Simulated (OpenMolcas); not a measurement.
# Co³⁺ among point charges: CASSCF and CASPT2 levels and susceptibility, part 2 of 2

How does a field of 6 point charges split the states of Co³⁺, and what χT follows?

OpenMolcas 26.06; ANO-RCC-VDZP, DKH2, active space 6 electrons in 5 orbitals (3d), orbitals: per spin and parity. Surroundings: 6 point charges of -2 e arranged as an octahedron (Oh), 2.25 Å from the ion.

### Step 7. CASPT2: IPEA 0.25, imaginary shift 0.1 (closed shells correlated: 3s 3p)

File a.inp:

```
>>> COPY JOB001 $Project.JobIph
&CASPT2
Multistate=5 1 2 3 4 5
NoMult
Frozen=2 3
IPEA=0.25
Imaginary=0.1
MaxIter=60
WThr=0.0 0.3 0.05
PrWF=0.5
NoMix
>>> COPY JOB002 $Project.JobIph
&CASPT2
Multistate=45 1 2 3 4 5 6 7 8 9 10 11 12 13 14 15 16 17 18 19 20 21 22
23 24 25 26 27 28 29 30 31 32 33 34 35 36 37 38 39 40 41 42 43 44 45
NoMult
Frozen=2 3
IPEA=0.25
Imaginary=0.1
MaxIter=60
WThr=0.0 0.3 0.05
PrWF=0.5
NoMix
>>> COPY JOB003 $Project.JobIph
&CASPT2
Multistate=50 1 2 3 4 5 6 7 8 9 10 11 12 13 14 15 16 17 18 19 20 21 22
23 24 25 26 27 28 29 30 31 32 33 34 35 36 37 38 39 40 41 42 43 44 45 46
47 48 49 50
NoMult
Frozen=2 3
IPEA=0.25
Imaginary=0.1
MaxIter=60
WThr=0.0 0.3 0.05
PrWF=0.5
NoMix
```

The program printed:

```text
Orbital specifications:
      -----------------------

      Symmetry species                           1   2
                                                ag  au
      Frozen orbitals                            2   3
      Inactive orbitals                          1   3
      Active orbitals                            5   0
      Secondary orbitals                         7  13
      Deleted orbitals                           0   0
      Number of basis functions                 15  19
Type of calculation                        SS-CASPT2
      Fock operator                              state-specific
      IPEA shift                                 0.25
      Real shift                                 0.00
      Imaginary shift                            0.10
      The input orbitals will be transformed to quasi-canonical
Reference energy:       -1398.3163714256
      E2 (Non-variational):      -0.3084551414
      Shift correction:          -0.0000806802
      E2 (Variational):          -0.3085358216
      Total energy:           -1398.6249072472
      Residual norm:              0.0000008240
      Reference weight:           0.95710
      Contributions to the CASPT2 correlation energy
      Active & Virtual Only:         -0.0932012169
      One Inactive Excited:          -0.1494349001
      Two Inactive Excited:          -0.0658190245
Reference energy:       -1398.3163714256
      E2 (Non-variational):      -0.3084542979
      Shift correction:          -0.0000806703
      E2 (Variational):          -0.3085349682
      Total energy:           -1398.6249063938
      Residual norm:              0.0000008108
      Reference weight:           0.95710
      Contributions to the CASPT2 correlation energy
      Active & Virtual Only:         -0.0932008270
      One Inactive Excited:          -0.1494344503
      Two Inactive Excited:          -0.0658190206
::    CASPT2 Root  1     Total energy:  -1398.62490725
::    CASPT2 Root  2     Total energy:  -1398.62490639
::    CASPT2 Root  3     Total energy:  -1398.62490603
::    CASPT2 Root  4     Total energy:  -1398.61308187
::    CASPT2 Root  5     Total energy:  -1398.61308231
Orbital specifications:
      -----------------------

      Symmetry species                           1   2
                                                ag  au
      Frozen orbitals                            2   3
      Inactive orbitals                          1   3
      Active orbitals                            5   0
      Secondary orbitals                         7  13
      Deleted orbitals                           0   0
      Number of basis functions                 15  19
Type of calculation                        SS-CASPT2
      Fock operator                              state-specific
      IPEA shift                                 0.25
      Real shift                                 0.00
      Imaginary shift                            0.10
      The input orbitals will be transformed to quasi-canonical
Reference energy:       -1398.2022438512
      E2 (Non-variational):      -0.3135612895
      Shift correction:          -0.0000804190
      E2 (Variational):          -0.3136417085
      Total energy:           -1398.5158855597
      Residual norm:              0.0000002807
      Reference weight:           0.95646
      Contributions to the CASPT2 correlation energy
      Active & Virtual Only:         -0.0931426272
      One Inactive Excited:          -0.1588349050
      Two Inactive Excited:          -0.0615837572
Reference energy:       -1398.2022438512
      E2 (Non-variational):      -0.3136498889
      Shift correction:          -0.0000804492
      E2 (Variational):          -0.3137303381
      Total energy:           -1398.5159741893
      Residual norm:              0.0000002703
      Reference weight:           0.95643
      Contributions to the CASPT2 correlation energy
      Active & Virtual Only:         -0.0931690044
      One Inactive Excited:          -0.1588998519
      Two Inactive Excited:          -0.0615810327
::    CASPT2 Root  1     Total energy:  -1398.51588556
::    CASPT2 Root  2     Total energy:  -1398.51597419
::    CASPT2 Root  3     Total energy:  -1398.51566589
::    CASPT2 Root  4     Total energy:  -1398.51202893
::    CASPT2 Root  5     Total energy:  -1398.51202801
::    CASPT2 Root  6     Total energy:  -1398.51295390
::    CASPT2 Root  7     Total energy:  -1398.51018045
::    CASPT2 Root  8     Total energy:  -1398.51021056
::    CASPT2 Root  9     Total energy:  -1398.50960542
::    CASPT2 Root 10     Total energy:  -1398.50555764
::    CASPT2 Root 11     Total energy:  -1398.50587399
::    CASPT2 Root 12     Total energy:  -1398.51261799
::    CASPT2 Root 13     Total energy:  -1398.51243993
::    CASPT2 Root 14     Total energy:  -1398.51246496
::    CASPT2 Root 15     Total energy:  -1398.50140542
::    CASPT2 Root 16     Total energy:  -1398.50141455
::    CASPT2 Root 17     Total energy:  -1398.50145905
::    CASPT2 Root 18     Total energy:  -1398.49862655
::    CASPT2 Root 19     Total energy:  -1398.49877201
::    CASPT2 Root 20     Total energy:  -1398.49862699
::    CASPT2 Root 21     Total energy:  -1398.49895965
::    CASPT2 Root 22     Total energy:  -1398.48912775
::    CASPT2 Root 23     Total energy:  -1398.48913002
::    CASPT2 Root 24     Total energy:  -1398.48912570
::    CASPT2 Root 25     Total energy:  -1398.48228212
::    CASPT2 Root 26     Total energy:  -1398.48207188
::    CASPT2 Root 27     Total energy:  -1398.47707971
::    CASPT2 Root 28     Total energy:  -1398.47704021
::    CASPT2 Root 29     Total energy:  -1398.47721213
::    CASPT2 Root 30     Total energy:  -1398.47747331
Orbital specifications:
      -----------------------

      Symmetry species                           1   2
                                                ag  au
      Frozen orbitals                            2   3
      Inactive orbitals                          1   3
      Active orbitals                            5   0
      Secondary orbitals                         7  13
      Deleted orbitals                           0   0
      Number of basis functions                 15  19
Type of calculation                        SS-CASPT2
      Fock operator                              state-specific
      IPEA shift                                 0.25
      Real shift                                 0.00
      Imaginary shift                            0.10
      The input orbitals will be transformed to quasi-canonical
Reference energy:       -1398.1502705062
      E2 (Non-variational):      -0.3094579759
      Shift correction:          -0.0000732230
      E2 (Variational):          -0.3095311989
      Total energy:           -1398.4598017051
      Residual norm:              0.0000000900
      Reference weight:           0.95841
      Contributions to the CASPT2 correlation energy
      Active & Virtual Only:         -0.0915292153
      One Inactive Excited:          -0.1562747063
      Two Inactive Excited:          -0.0616540542
Reference energy:       -1398.1459663036
      E2 (Non-variational):      -0.3135569372
      Shift correction:          -0.0000789935
      E2 (Variational):          -0.3136359308
      Total energy:           -1398.4596022343
      Residual norm:              0.0000002431
      Reference weight:           0.95680
      Contributions to the CASPT2 correlation energy
      Active & Virtual Only:         -0.0924167936
      One Inactive Excited:          -0.1612597687
      Two Inactive Excited:          -0.0598803749
::    CASPT2 Root  1     Total energy:  -1398.45980171
::    CASPT2 Root  2     Total energy:  -1398.45960223
::    CASPT2 Root  3     Total energy:  -1398.45794844
::    CASPT2 Root  4     Total energy:  -1398.45975863
::    CASPT2 Root  5     Total energy:  -1398.45578742
::    CASPT2 Root  6     Total energy:  -1398.45586951
::    CASPT2 Root  7     Total energy:  -1398.45587858
::    CASPT2 Root  8     Total energy:  -1398.45061655
::    CASPT2 Root  9     Total energy:  -1398.45061285
::    CASPT2 Root 10     Total energy:  -1398.44909272
::    CASPT2 Root 11     Total energy:  -1398.44745026
::    CASPT2 Root 12     Total energy:  -1398.44744204
::    CASPT2 Root 13     Total energy:  -1398.44692527
::    CASPT2 Root 14     Total energy:  -1398.45313104
::    CASPT2 Root 15     Total energy:  -1398.44958863
::    CASPT2 Root 16     Total energy:  -1398.45047155
::    CASPT2 Root 17     Total energy:  -1398.44982818
::    CASPT2 Root 18     Total energy:  -1398.44535688
::    CASPT2 Root 19     Total energy:  -1398.44524758
::    CASPT2 Root 20     Total energy:  -1398.43881737
::    CASPT2 Root 21     Total energy:  -1398.43893643
::    CASPT2 Root 22     Total energy:  -1398.43871326
::    CASPT2 Root 23     Total energy:  -1398.42634693
::    CASPT2 Root 24     Total energy:  -1398.42715517
::    CASPT2 Root 25     Total energy:  -1398.42711464
::    CASPT2 Root 26     Total energy:  -1398.42716083
::    CASPT2 Root 27     Total energy:  -1398.41574348
::    CASPT2 Root 28     Total energy:  -1398.41573759
::    CASPT2 Root 29     Total energy:  -1398.38429813
::    CASPT2 Root 30     Total energy:  -1398.38158992
```

This run took 3.8 s in all on 1 thread, shared host.

SS-CASPT2: lowest energy less the reference's lowest, -0.3085 hartree; reference weights 0.947 to 0.958.

States without spin-orbit coupling:

```tsv
state	degeneracy	E (cm-1)	free-ion L (%)
5T2	3	0	D (100)
5E	2	2595	D (100)
3T1	3	23937	H (91)
3T1	3	24669	P (73)
3T2	3	24706	H (96)
3T1	3	25219	H (82)
3E	2	26159	H (98)
3T2	3	27101	F (87)
3A2	1	27642	F (100)
3T1	3	27705	F (66)
3T2	3	29800	G (90)
3E	2	31326	G (98)
3A1	1	32358	G (100)
3T1	3	32437	G (88)
1A1	1	36236	I (70)
1T1	3	36390	I (83)
1T2	3	37105	I (98)
1A1	1	37700	G (66)
3T2	3	38167	D (99)
1E	2	38253	I (66)
1T1	3	38396	G (83)
1A2	1	38587	I (100)
1T2	3	38986	I (94)
3E	2	39381	D (99)
```

With spin-orbit coupling:

```tsv
E (cm-1)	Degeneracy	Label	2S+1
0	3	T2	5
230	2	E	5
280	3	T1	5
560	1	A1	5
710	3	T1	5
800	3	T2	5
3110	1	A2	5
3160	3	T2	5
3200	2	E	5
3250	3	T1	5
3300	1	A1	5
24090	2	E	3
24110	3	T2	3
24520	1	A1	3
24530	3	T1	3
24540	2	E	3
24560	3	T2	3
24920	1	A2	3
25080	3	T2	3
25230	3	T1	3
25380	2	E	3
25500	1	A1	3
25540	3	T1	3
25660	2	E	3
```

Powder χT (cm³ K/mol): 3.38 at 2 K, 3.41 at 5 K, 3.46 at 10 K, 3.56 at 20 K, 3.86 at 50 K, 4.26 at 100 K, 4.48 at 150 K, 4.57 at 200 K, 4.61 at 250 K, 4.61 at 300 K.

### Step 8. The methods side by side

A. CASSCF
B. SS-CASPT2, IPEA 0.25, imaginary shift 0.1 (closed shells correlated: 3s 3p)

```tsv
method	ground state	first state of that spin (cm-1)	first gap with spin-orbit (cm-1)	χT at 300 K
A	5T2	5E 2192	223.0	4.69
B	5T2	5E 2595	234.3	4.61
```

### Step 9. Summary of results

The summary covers parts 1 to 2.

| quantity | value |
| --- | --- |
| method | SS-CASPT2, IPEA 0.25, imaginary shift 0.1 (closed shells correlated: 3s 3p) |
| spin-free ground state | 5T2, 3-fold in its orbital part |
| first state of the same spin within the active space | 5E at 2600 cm⁻¹ |
| lowest level | 3-fold T2 |
| next level | 234.3 cm⁻¹ |
| χT at 300 K | 4.61 cm³ K/mol |
| effective moment at 300 K | 6.07 μB |

Cost by method:

```tsv
method	time of its own steps	time with the reference
A. CASSCF	19 s	19 s
B. SS-CASPT2, IPEA 0.25, imaginary shift 0.1, +3s 3p	3.8 s	23 s
```

Times are of one thread on a shared host.

In words: The spin-free ground state (5T2) comes to 100 % from free-ion D terms and keeps the highest spin of the shell. χT at 300 K is 4.61, against 3.01 cm³ K/mol for the spin alone, so orbital moment adds to it. An active space of the d shell alone favours high spin; real ions in strong fields can be low spin. CASPT2 does not keep the components of a term degenerate, and the means are used. The field of point charges can differ much from that of real complexes. With metal d orbitals alone active, the gaps between spin states are rough; where two lie within a few thousand cm-1, their order is open. This is an electrostatic model: the charges have no orbitals.
